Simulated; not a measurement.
# YTaSe4: from a guess to a relaxed structure, part 2 of 3

Aim: relax a trial structure of YTaSe4 and see where it ends.

DFT PBE, scalar-relativistic, plane waves, PAW. Earlier steps stand in the parts before.

## (3) Coarse relaxation

input.yaml

```yaml
crystal:
  lattice:
    - [0.0, 4.26849296, 4.26849296]
    - [4.26849296, 0.0, 4.26849296]
    - [4.26849296, 4.26849296, 0.0]
  atoms:
    - { symbol: "Y", position: [0.0, 0.0, 0.0] }
    - { symbol: Ta, position: [0.75, 0.75, 0.75] }
    - { symbol: Se, position: [0.87565258, 0.37478247, 0.37478247] }
    - { symbol: Se, position: [0.37478247, 0.37478247, 0.87565258] }
    - { symbol: Se, position: [0.37478247, 0.37478247, 0.37478247] }
    - { symbol: Se, position: [0.37478247, 0.87565258, 0.37478247] }
basis:
  ecutwfc: 420
kpoints:
  mp_grid: { grid: [4, 4, 4] }
hamiltonian:
  xc: pbe
scf:
  occupations: { method: gaussian, width: 0.1 }
  lower_state_search: "off"
output:
  forces: true
  stress: true
  eigenvalues: true
relax:
  adjacent_minimum: "off"
  f_tol: 0.04
  max_steps: 70
  cell: { stress_tol: 0.4 }
```

Run with:

```bash
$ dft run input.yaml --threads 1 --pin off --max-ram 2048MiB --backend cpu --events-out ev --progress --plain --runs-dir out
```

Log:

```text
Warning: RAYON_NUM_THREADS=1 ignored (pool sized by the plan → 1); use --threads N
Engine: dft, x86_64-unknown-linux-gnu
Pseudopotentials: kind: paw
Pseudopotential: Y, paw, valence charge 11, recommended cutoff 420 eV (normal), Y.paw
Pseudopotential: Ta, paw, valence charge 13, recommended cutoff 420 eV (normal), Ta.paw
Pseudopotential: Se, paw, valence charge 16, recommended cutoff 420 eV (normal), Se.paw
Functional definition: PBE
  parameter kappa = 0.804
  parameter beta = 0.06672455060314922
  exchange = pbe_x(kappa = kappa, mu = beta*pi^2/3)
  correlation = pbe_c(beta = beta)
Crystal: 6 atoms, lattice volume = 155.544 Å³
Basis set: ecut = 420 eV, 3071 PW (Γ), exchange–correlation on 90×90×90 points (8 copies of the dense FFT grid, shifted against one another)
Bands: 53, of which v1, the nominal top of the filled ones, is band 44 counted from 1 (43 counted from 0)
Symmetry: 24 space group operations
Space group: F-43m (ITA 216), of the structure as read, at distance tolerance 5.4e-5 Å
k-points: 8 of 64 (time reversal used)
Non-local potential: Y, projectors of the file, l = 0: 3, l = 1: 2, l = 2: 2, l = 3: 1
Non-local potential: Ta, projectors of the file, l = 0: 3, l = 1: 2, l = 2: 2, l = 3: 1
Non-local potential: Se, projectors of the file, l = 0: 2, l = 1: 2, l = 2: 3, l = 3: 1
PAW form: soft (Blöchl's): semilocal exchange-correlation on the pseudo side does not see the compensation charge
PAW one-centre angular grid: Y, 590 points (default); XC on 64 Gauss nodes
PAW one-centre angular grid: Ta, 590 points (default); XC on 64 Gauss nodes
PAW one-centre angular grid: Se, 590 points (default); XC on 64 Gauss nodes
Initial density: superposition of atomic densities (neutral atoms: chi_scale 0, normalization atom), corrected by the library's trained network
Initial wavefunctions: pseudopotential atomic-orbital guess
Functional: x = pbe(κ = 0.804, μ = 0.2195149727645171), c = pbe(β = 0.06672455060314922)
SCF iter   1: F=—  HF=-35652.996427 eV  |F-HF|=—  |Δ(HF+E_count)|=         —  Δρ=3.69e-3  dr2=7.41e-2  ethr=1.77e-3  ⟨swp⟩=5.5  Hψ=1451  notcnv=0
preconditioner: auto → Kerker (q_TF=auto, 2.481 Å⁻¹)  [metal: Δε(μ)=0.024 eV  Ē_g=6.535 eV  σ=0.100 eV  W_gap=0.13  n_scr=50 (ndim 8)  ℏωp=16.8 eV  f_vac=0.000  D(μ)=13.23/eV (n_scr^D=168)]
SCF iter   2: F=—  HF=-35652.993141 eV  |F-HF|=—  |Δ(HF+E_count)|=   3.29e-3  Δρ=1.99e-3  dr2=2.00e-2  ethr=8.42e-5  ⟨swp⟩=1.0  Hψ=488  notcnv=0
SCF iter   3: F=—  HF=-35652.992316 eV  |F-HF|=—  |Δ(HF+E_count)|=   8.25e-4  Δρ=4.49e-4  dr2=7.16e-4  ethr=2.28e-5  ⟨swp⟩=1.2  Hψ=409  notcnv=0
SCF iter   4: F=—  HF=-35652.992036 eV  |F-HF|=—  |Δ(HF+E_count)|=   2.80e-4  Δρ=2.34e-4  dr2=1.12e-4  ethr=8.14e-7  ⟨swp⟩=2.0  Hψ=740  notcnv=0
SCF iter   5: F=—  HF=-35652.992043 eV  |F-HF|=—  |Δ(HF+E_count)|=   6.73e-6  Δρ=5.95e-5  dr2=6.80e-6  ethr=1.27e-7  ⟨swp⟩=2.6  Hψ=672  notcnv=0
SCF iter   6: F=—  HF=-35652.992107 eV  |F-HF|=—  |Δ(HF+E_count)|=   6.45e-5  Δρ=1.30e-5  dr2=2.90e-7  ethr=7.73e-9  ⟨swp⟩=2.0  Hψ=748  notcnv=0
SCF iter   7: F=-35652.992107 eV  HF=-35652.992107 eV  |F-HF|=1.01e-8  |Δ(HF+E_count)|=   6.42e-8  Δρ=3.07e-6  dr2=1.56e-8  ethr=1.14e-10  ⟨swp⟩=7.8  Hψ=1722  notcnv=0
SCF 1 converged in 7 iterations: F = -35652.992107 eV  dr2 = 1.56e-8
relax step   1: F+E_penalty+E_count = -35652.99210703 eV  Δ(F+E_penalty+E_count) = +0.000e0 eV  max|allowed force component| = 2.003e-1 eV/Å  Δτ_max = 0.0000 Å  P = -8.986 GPa  Ω = 155.544 Å³  (7 SCF iters, dr2 threshold 1.00e-7 eV, accepted)
Crystal: 6 atoms, lattice volume = 133.887 Å³
Basis set: ecut = 420 eV, 2685 PW (Γ), exchange–correlation on 90×90×90 points (8 copies of the dense FFT grid, shifted against one another)
Initial density: handed on by an earlier stage of this run
Initial wavefunctions: those handed on with the density
SCF iter   1: F=—  HF=-35654.381427 eV  |F-HF|=—  |Δ(HF+E_count)|=         —  Δρ=3.07e-2  dr2=5.01e0  ethr=3.10e-3  ⟨swp⟩=5.9  Hψ=1345  notcnv=0
preconditioner: auto → Kerker (q_TF=auto, 2.544 Å⁻¹)  [metal: Δε(μ)=0.044 eV  Ē_g=7.032 eV  σ=0.100 eV  W_gap=0.23  n_scr=26 (ndim 8)  ℏωp=18.2 eV  f_vac=0.000  D(μ)=7.01/eV (n_scr^D=58)]
SCF iter   2: F=—  HF=-35654.001139 eV  |F-HF|=—  |Δ(HF+E_count)|=   3.80e-1  Δρ=1.58e-2  dr2=1.41e0  ethr=3.10e-3  ⟨swp⟩=1.1  Hψ=489  notcnv=0  defer=4
SCF iter   3: F=—  HF=-35653.847120 eV  |F-HF|=—  |Δ(HF+E_count)|=   1.54e-1  Δρ=2.24e-3  dr2=6.36e-3  ethr=1.61e-3  ⟨swp⟩=2.0  Hψ=485  notcnv=0  defer=15
SCF iter   4: F=—  HF=-35653.846483 eV  |F-HF|=—  |Δ(HF+E_count)|=   6.37e-4  Δρ=1.20e-3  dr2=1.83e-3  ethr=7.23e-6  ⟨swp⟩=2.0  Hψ=800  notcnv=0  defer=21
SCF iter   5: F=—  HF=-35653.846432 eV  |F-HF|=—  |Δ(HF+E_count)|=   5.01e-5  Δρ=3.06e-4  dr2=3.39e-4  ethr=2.08e-6  ⟨swp⟩=3.0  Hψ=779  notcnv=0  defer=21
SCF iter   6: F=—  HF=-35653.846447 eV  |F-HF|=—  |Δ(HF+E_count)|=   1.50e-5  Δρ=1.00e-4  dr2=1.47e-5  ethr=3.85e-7  ⟨swp⟩=3.0  Hψ=780  notcnv=0  defer=21
SCF iter   7: F=-35653.846447 eV  HF=-35653.846447 eV  |F-HF|=2.51e-8  |Δ(HF+E_count)|=   3.00e-8  Δρ=1.39e-5  dr2=2.94e-7  ethr=6.82e-10  ⟨swp⟩=8.0  Hψ=1817  notcnv=0
SCF 2 converged in 7 iterations: F = -35653.846447 eV  dr2 = 2.94e-7
relax step   2: F+E_penalty+E_count = -35653.84644745 eV  Δ(F+E_penalty+E_count) = -8.543e-1 eV  max|allowed force component| = 9.217e-2 eV/Å  Δτ_max = 0.0347 Å  P = -2.323 GPa  Ω = 133.887 Å³  energy of the carried Pulay correction = +1.507e-3 eV  (7 SCF iters, dr2 threshold 6.00e-7 eV, accepted)
Crystal: 6 atoms, lattice volume = 127.226 Å³
Basis set: ecut = 420 eV, 2445 PW (Γ), exchange–correlation on 90×90×90 points (8 copies of the dense FFT grid, shifted against one another)
iter 1 solved again at ethr=7.51e-4 eV; its pass at ethr=3.10e-3 eV (dr2=6.61e-1 eV) is discarded
SCF iter   1: F=—  HF=-35653.950390 eV  |F-HF|=—  |Δ(HF+E_count)|=         —  Δρ=1.15e-2  dr2=6.60e-1  ethr=7.51e-4  ⟨swp⟩=1.0  Hψ=2085  notcnv=0
preconditioner: auto → Kerker (q_TF=auto, 2.566 Å⁻¹)  [metal: Δε(μ)=0.052 eV  Ē_g=7.410 eV  σ=0.100 eV  W_gap=0.27  n_scr=26 (ndim 8)  ℏωp=18.6 eV  f_vac=0.000  D(μ)=9.17/eV (n_scr^D=112)]
SCF iter   2: F=—  HF=-35653.900852 eV  |F-HF|=—  |Δ(HF+E_count)|=   4.95e-2  Δρ=6.32e-3  dr2=2.07e-1  ethr=7.50e-4  ⟨swp⟩=1.0  Hψ=424  notcnv=0
SCF iter   3: F=—  HF=-35653.877427 eV  |F-HF|=—  |Δ(HF+E_count)|=   2.34e-2  Δρ=9.82e-4  dr2=1.23e-3  ethr=2.35e-4  ⟨swp⟩=1.9  Hψ=464  notcnv=0
SCF iter   4: F=—  HF=-35653.877224 eV  |F-HF|=—  |Δ(HF+E_count)|=   2.03e-4  Δρ=5.31e-4  dr2=3.77e-4  ethr=1.40e-6  ⟨swp⟩=2.0  Hψ=782  notcnv=0
SCF iter   5: F=—  HF=-35653.877246 eV  |F-HF|=—  |Δ(HF+E_count)|=   2.23e-5  Δρ=1.48e-4  dr2=6.43e-5  ethr=4.29e-7  ⟨swp⟩=2.1  Hψ=582  notcnv=0
SCF iter   6: F=—  HF=-35653.877239 eV  |F-HF|=—  |Δ(HF+E_count)|=   7.30e-6  Δρ=5.10e-5  dr2=3.12e-6  ethr=7.31e-8  ⟨swp⟩=1.9  Hψ=441  notcnv=0
SCF iter   7: F=-35653.877239 eV  HF=-35653.877239 eV  |F-HF|=5.38e-10  |Δ(HF+E_count)|=   2.46e-7  Δρ=6.67e-6  dr2=5.73e-8  ethr=6.82e-10  ⟨swp⟩=6.4  Hψ=1556  notcnv=0
SCF 3 converged in 7 iterations: F = -35653.877239 eV  dr2 = 5.73e-8
relax step   3: F+E_penalty+E_count = -35653.87723880 eV  Δ(F+E_penalty+E_count) = -3.079e-2 eV  max|allowed force component| = 9.375e-2 eV/Å  Δτ_max = 0.0222 Å  P = +1.078 GPa  Ω = 127.226 Å³  energy of the carried Pulay correction = +2.018e-3 eV  (7 SCF iters, dr2 threshold 6.00e-7 eV, accepted)
Crystal: 6 atoms, lattice volume = 129.251 Å³
Basis set: ecut = 420 eV, 2565 PW (Γ), exchange–correlation on 90×90×90 points (8 copies of the dense FFT grid, shifted against one another)
iter 1 solved again at ethr=9.77e-5 eV; its pass at ethr=3.10e-3 eV (dr2=8.60e-2 eV) is discarded
SCF iter   1: F=—  HF=-35653.894630 eV  |F-HF|=—  |Δ(HF+E_count)|=         —  Δρ=4.17e-3  dr2=8.77e-2  ethr=9.77e-5  ⟨swp⟩=1.0  Hψ=1545  notcnv=0
preconditioner: auto → Kerker (q_TF=auto, 2.559 Å⁻¹)  [metal: Δε(μ)=0.037 eV  Ē_g=7.436 eV  σ=0.100 eV  W_gap=0.20  n_scr=26 (ndim 8)  ℏωp=18.5 eV  f_vac=0.000  D(μ)=10.90/eV (n_scr^D=136)]
SCF iter   2: F=—  HF=-35653.888452 eV  |F-HF|=—  |Δ(HF+E_count)|=   6.18e-3  Δρ=2.05e-3  dr2=2.18e-2  ethr=9.77e-5  ⟨swp⟩=1.0  Hψ=424  notcnv=0
SCF iter   3: F=—  HF=-35653.886230 eV  |F-HF|=—  |Δ(HF+E_count)|=   2.22e-3  Δρ=3.68e-4  dr2=3.72e-4  ethr=2.48e-5  ⟨swp⟩=1.1  Hψ=425  notcnv=0
SCF iter   4: F=—  HF=-35653.886264 eV  |F-HF|=—  |Δ(HF+E_count)|=   3.46e-5  Δρ=1.39e-4  dr2=2.92e-5  ethr=4.23e-7  ⟨swp⟩=2.9  Hψ=783  notcnv=0
SCF iter   5: F=—  HF=-35653.886256 eV  |F-HF|=—  |Δ(HF+E_count)|=   8.00e-6  Δρ=3.92e-5  dr2=2.18e-6  ethr=3.32e-8  ⟨swp⟩=2.0  Hψ=768  notcnv=0
SCF iter   6: F=-35653.886256 eV  HF=-35653.886256 eV  |F-HF|=1.13e-7  |Δ(HF+E_count)|=   8.99e-8  Δρ=9.94e-6  dr2=1.79e-7  ethr=6.82e-10  ⟨swp⟩=6.0  Hψ=1596  notcnv=0
SCF 4 converged in 6 iterations: F = -35653.886256 eV  dr2 = 1.79e-7
relax step   4: F+E_penalty+E_count = -35653.88625619 eV  Δ(F+E_penalty+E_count) = -9.017e-3 eV  max|allowed force component| = 1.510e-2 eV/Å  Δτ_max = 0.0113 Å  P = -0.052 GPa  Ω = 129.251 Å³  energy of the carried Pulay correction = +1.860e-3 eV  (6 SCF iters, dr2 threshold 6.00e-7 eV, accepted)
Basis set: ecut = 420 eV, 2565 PW (Γ), exchange–correlation on 80×80×80 points (8 copies of the dense FFT grid, shifted against one another)
Initial wavefunctions: pseudopotential atomic-orbital guess (no wavefunctions were taken with the density)
iter 1 solved again at ethr=8.73e-9 eV; its pass at ethr=3.10e-3 eV (dr2=7.68e-6 eV) is discarded
SCF iter   1: F=—  HF=-35653.884587 eV  |F-HF|=—  |Δ(HF+E_count)|=         —  Δρ=8.77e-5  dr2=1.27e-6  ethr=8.73e-9  ⟨swp⟩=3.1  Hψ=2722  notcnv=0
preconditioner: auto → Kerker (q_TF=auto, 2.559 Å⁻¹)  [metal: Δε(μ)=0.064 eV  Ē_g=7.427 eV  σ=0.100 eV  W_gap=0.34  n_scr=26 (ndim 8)  ℏωp=18.5 eV  f_vac=0.000  D(μ)=10.45/eV (n_scr^D=112)]
SCF iter   2: F=—  HF=-35653.884591 eV  |F-HF|=—  |Δ(HF+E_count)|=   3.82e-6  Δρ=4.90e-5  dr2=6.11e-7  ethr=1.45e-9  ⟨swp⟩=2.0  Hψ=759  notcnv=0
SCF iter   3: F=—  HF=-35653.884592 eV  |F-HF|=—  |Δ(HF+E_count)|=   1.04e-6  Δρ=1.80e-5  dr2=1.15e-7  ethr=6.94e-10  ⟨swp⟩=2.6  Hψ=746  notcnv=0
SCF iter   4: F=—  HF=-35653.884592 eV  |F-HF|=—  |Δ(HF+E_count)|=   1.03e-7  Δρ=2.54e-6  dr2=9.21e-9  ethr=1.30e-10  ⟨swp⟩=2.0  Hψ=542  notcnv=0
iter 5 did not close the SCF: its close was put off for the readings that it lacked (scf_convergence_deferred on its scf_iter line)
SCF iter   5: F=-35653.884592 eV  HF=-35653.884592 eV  |F-HF|=9.46e-11  |Δ(HF+E_count)|=   1.92e-9  Δρ=3.54e-7  dr2=2.47e-10  ethr=1.05e-11  ⟨swp⟩=3.0  Hψ=774  notcnv=0
SCF iter   6: F=-35653.884592 eV  HF=-35653.884592 eV  |F-HF|=0.00e0  |Δ(HF+E_count)|=    0.00e0  Δρ=8.81e-8  dr2=9.67e-12  ethr=1.00e-12  ⟨swp⟩=2.0  Hψ=1182  notcnv=0
SCF 5 converged in 6 iterations: F = -35653.884592 eV  dr2 = 9.67e-12
relax step   5: F+E_penalty+E_count = -35653.88459218 eV  Δ(F+E_penalty+E_count) = +1.664e-3 eV  max|allowed force component| = 1.525e-2 eV/Å  Δτ_max = 0.0000 Å  P = -0.054 GPa  Ω = 129.251 Å³  stress off target by 5.43e-2 GPa  SCF on the basis re-selected at this cell (its energy is not comparable with the rows above)  (6 SCF iters)
basis re-selected at this cell: Δ(F+E_penalty+E_count) = +1.664e-3 eV, ΔP = -0.002 GPa vs the last step (what re-selecting the basis moved, of the pressure what is left beyond the Pulay correction that the steps carried, after the strain that the cell walked since its last selection, with what the two solves' SCF thresholds leave and, on support functions, any second-order correction that the steps lacked; it is no measure of the basis error at this ecutwfc). The dense FFT grid was sized anew with the basis: this SCF ran on 40×40×40 points, the steps before it on 45×45×45, so part of this shift can come from that change (see relax.cell in the input reference). This SCF's stress stands 5.43e-2 GPa from its target on what of the cell is left free (relax.cell.stress_tol is 4.00e-1 GPa) and its largest allowed force component is 1.53e-2 eV/Å (relax.f_tol is 4.00e-2 eV/Å): within both
SCF converged after 6 iterations
Free energy (F): -35653.884592 eV
Harris-Foulkes:  -35653.884592 eV  (|F-HF|=0.00e0)
Internal energy: -35653.832359 eV  (E = F + TS)
E sigma→0 (E₀):  -35653.858476 eV
Entropy (-TS):   -0.052233 eV (-8.705 meV/atom)
Fermi energy:    12.849244 eV
--- Per-component energies (eV) ---
  E_band       = -1583.915690
  E_kinetic    = 1138.298122
  E_local      = -10264.714537  (includes V_loc(G=0)·N_el)
  E_nonlocal   = -2313.223623
  E_hartree    = 4971.914910
  E_xc         = -806.358250
  E_vxc        = -793.026052  (∫ρ·V_xc dr)
  E_paw        = -18868.963087  (= ΣΔE_a)
  E_vpaw       = 704.922904  (= ΣTr[D̂ρ^β])
  E_aug_tail   = -0.002154  (compensation charges beyond the density's cutoff)
  E_ewald      = -9510.783741
  E_smearing   = -0.052233  (= −TS)
  E_closure    = 0.000000  (closes the sum)
  Σ components = -35653.884592   (vs F -35653.884592, Δ=0.00e0)
--- Forces (eV/Å), atoms counted from 1 ---
  atom   1  Y     -0.00000000    -0.00000000     0.00000000
  atom   2  Ta     0.00000000     0.00000000    -0.00000000
  atom   3  Se    -0.01525375     0.01525375     0.01525375
  atom   4  Se     0.01525375     0.01525375    -0.01525375
  atom   5  Se    -0.01525375    -0.01525375    -0.01525375
  atom   6  Se     0.01525375    -0.01525375     0.01525375
  max |Σ_I F_I| component: 6.25e-17 eV/Å
--- Stress (GPa, compression-positive) ---
       -0.054281       0.000000       0.000000
        0.000000      -0.054281      -0.000000
        0.000000      -0.000000      -0.054281
  P = ⅓ Tr σ = -0.0543 GPa (-0.543 kbar)
--- Band table (eV; the first three rows and the last of 8) ---
  k-point 0: bands = ["-56.0781", "-35.9665", "-35.9495", "-35.9495", "-35.9495", "-35.9365", "-35.9365", "-35.9301", "-35.9301", "-35.9301", "-35.9133", "-35.9133", "-35.9133", "-35.8567", "-35.8567", "-35.8567", "-35.8543", "-35.8543", "-35.8501", "-35.8501", "-35.8501", "-30.3219", "-22.4911", "-22.4911", "-22.4911", "-10.3009", "-10.3009", "-10.3009", "-3.6192", "0.2140", "0.2140", "0.2140", "4.4757", "6.6651", "6.6651", "6.6651", "7.6402", "7.6402", "10.5557", "12.7185", "12.7185", "12.7185", "13.6684", "13.6684", "13.6684", "14.3790", "14.3790", "14.6888", "14.6888", "14.6888", "15.6438", "15.6438", "15.6438"]
  k-point 1: bands = ["-56.0781", "-35.9644", "-35.9499", "-35.9486", "-35.9486", "-35.9351", "-35.9351", "-35.9319", "-35.9294", "-35.9294", "-35.9161", "-35.9161", "-35.9133", "-35.8567", "-35.8561", "-35.8561", "-35.8543", "-35.8543", "-35.8509", "-35.8509", "-35.8501", "-30.3219", "-22.4912", "-22.4911", "-22.4911", "-10.3075", "-10.3013", "-10.3013", "-3.3365", "-0.5834", "0.1545", "0.1545", "5.2612", "6.9038", "6.9908", "6.9908", "8.0352", "8.0352", "11.4728", "11.5647", "11.5647", "12.2831", "12.8737", "13.3009", "13.3009", "13.7149", "13.9451", "13.9451", "14.8191", "14.8550", "14.8550", "15.5097", "15.5097"]
  k-point 2: bands = ["-56.0781", "-35.9619", "-35.9505", "-35.9478", "-35.9478", "-35.9337", "-35.9337", "-35.9337", "-35.9269", "-35.9269", "-35.9205", "-35.9205", "-35.9133", "-35.8567", "-35.8555", "-35.8555", "-35.8539", "-35.8539", "-35.8522", "-35.8522", "-35.8501", "-30.3219", "-22.4914", "-22.4912", "-22.4912", "-10.3139", "-10.3017", "-10.3017", "-2.8932", "-1.4037", "0.0978", "0.0978", "5.4849", "7.2623", "7.2623", "8.6225", "9.2975", "9.2975", "9.6586", "9.6586", "10.0562", "11.4083", "13.1145", "13.2293", "13.2293", "13.7217", "13.7217", "13.7628", "14.4956", "14.4956", "15.1427", "15.7413", "15.7413"]
  k-point 7: bands = ["-56.0781", "-35.9577", "-35.9552", "-35.9463", "-35.9461", "-35.9350", "-35.9343", "-35.9297", "-35.9290", "-35.9246", "-35.9222", "-35.9185", "-35.9184", "-35.8561", "-35.8559", "-35.8547", "-35.8543", "-35.8536", "-35.8528", "-35.8516", "-35.8515", "-30.3219", "-22.4915", "-22.4913", "-22.4910", "-10.3098", "-10.3071", "-10.3043", "-2.3319", "-2.0497", "-0.0177", "-0.0060", "7.0698", "7.1783", "7.2506", "7.4678", "9.1981", "9.3925", "9.6969", "9.7741", "11.6451", "11.8848", "12.6547", "12.6861", "12.7336", "12.8617", "13.1029", "13.4245", "13.6558", "14.4251", "14.9143", "16.1839", "16.2035"]
--- Relaxed structure (4 steps of the walk, 4 accepted, 1 SCFs on fresh bases) ---
  F+E_penalty+E_count = -35653.88459218 eV   max|allowed force component| = 1.525e-2 eV/Å   (the final SCF, on the basis selected at the relaxed cell)
  cell:  # Å, volume = 129.2514 Å³
    - [-1.3451782166844356e-32, 4.012993453204403, 4.012993453204403]
    - [4.012993453204403, 4.1782050669743826e-33, 4.012993453204403]
    - [4.012993453204403, 4.012993453204403, -1.1923170556975681e-32]
  atoms:
    - { symbol: Y, position: [3.7193701742016416e-17, 3.692276716905232e-17, 3.705823445553437e-17] }
    - { symbol: Ta, position: [0.7500000000000001, 0.7500000000000001, 0.7500000000000001] }
    - { symbol: Se, position: [0.8708182771522185, 0.3763939076159274, 0.3763939076159275] }
    - { symbol: Se, position: [0.3763939076159274, 0.3763939076159274, 0.8708182771522185] }
    - { symbol: Se, position: [0.3763939076159274, 0.3763939076159274, 0.3763939076159274] }
    - { symbol: Se, position: [0.3763939076159274, 0.8708182771522185, 0.3763939076159275] }
```

It took 15 s on 1 thread of Intel Xeon 6975P-C (Granite Rapids), shared host; peak memory 0.5 GiB.

Step by step:

```csv
step,E - E(step 1) (eV/cell),largest force component (eV/Å),pressure (GPa),volume (Å³)
1,0.0000,0.2003,-8.99,155.54
2,-0.8543,0.0922,-2.32,133.89
3,-0.8851,0.0938,1.08,127.23
4,-0.8941,0.0151,-0.05,129.25
5,-0.8925,0.0153,-0.05,129.25
```

Step 1 is the start. Step 5 repeats the geometry before it on a plane-wave basis chosen anew for that cell, so its energy need not be comparable with the rows above.

Lengths and angles in the start's conventional setting:

|  | before | after | change |
| --- | --- | --- | --- |
| a (Å) | 8.537 | 8.026 | -6.0 % |
| b (Å) | 8.537 | 8.026 | -6.0 % |
| c (Å) | 8.537 | 8.026 | -6.0 % |
| volume (Å³/atom) | 25.92 | 21.54 | -16.9 % |
| shortest distance (Å) | 3.013 | 2.806 | -6.9 % |
| space group (0.01 Å) | F-43m | F-43m | same |

The run keeps the 24 symmetry operations of the start, so it could not have lowered the symmetry.

(Continued in part 3 of 3.)
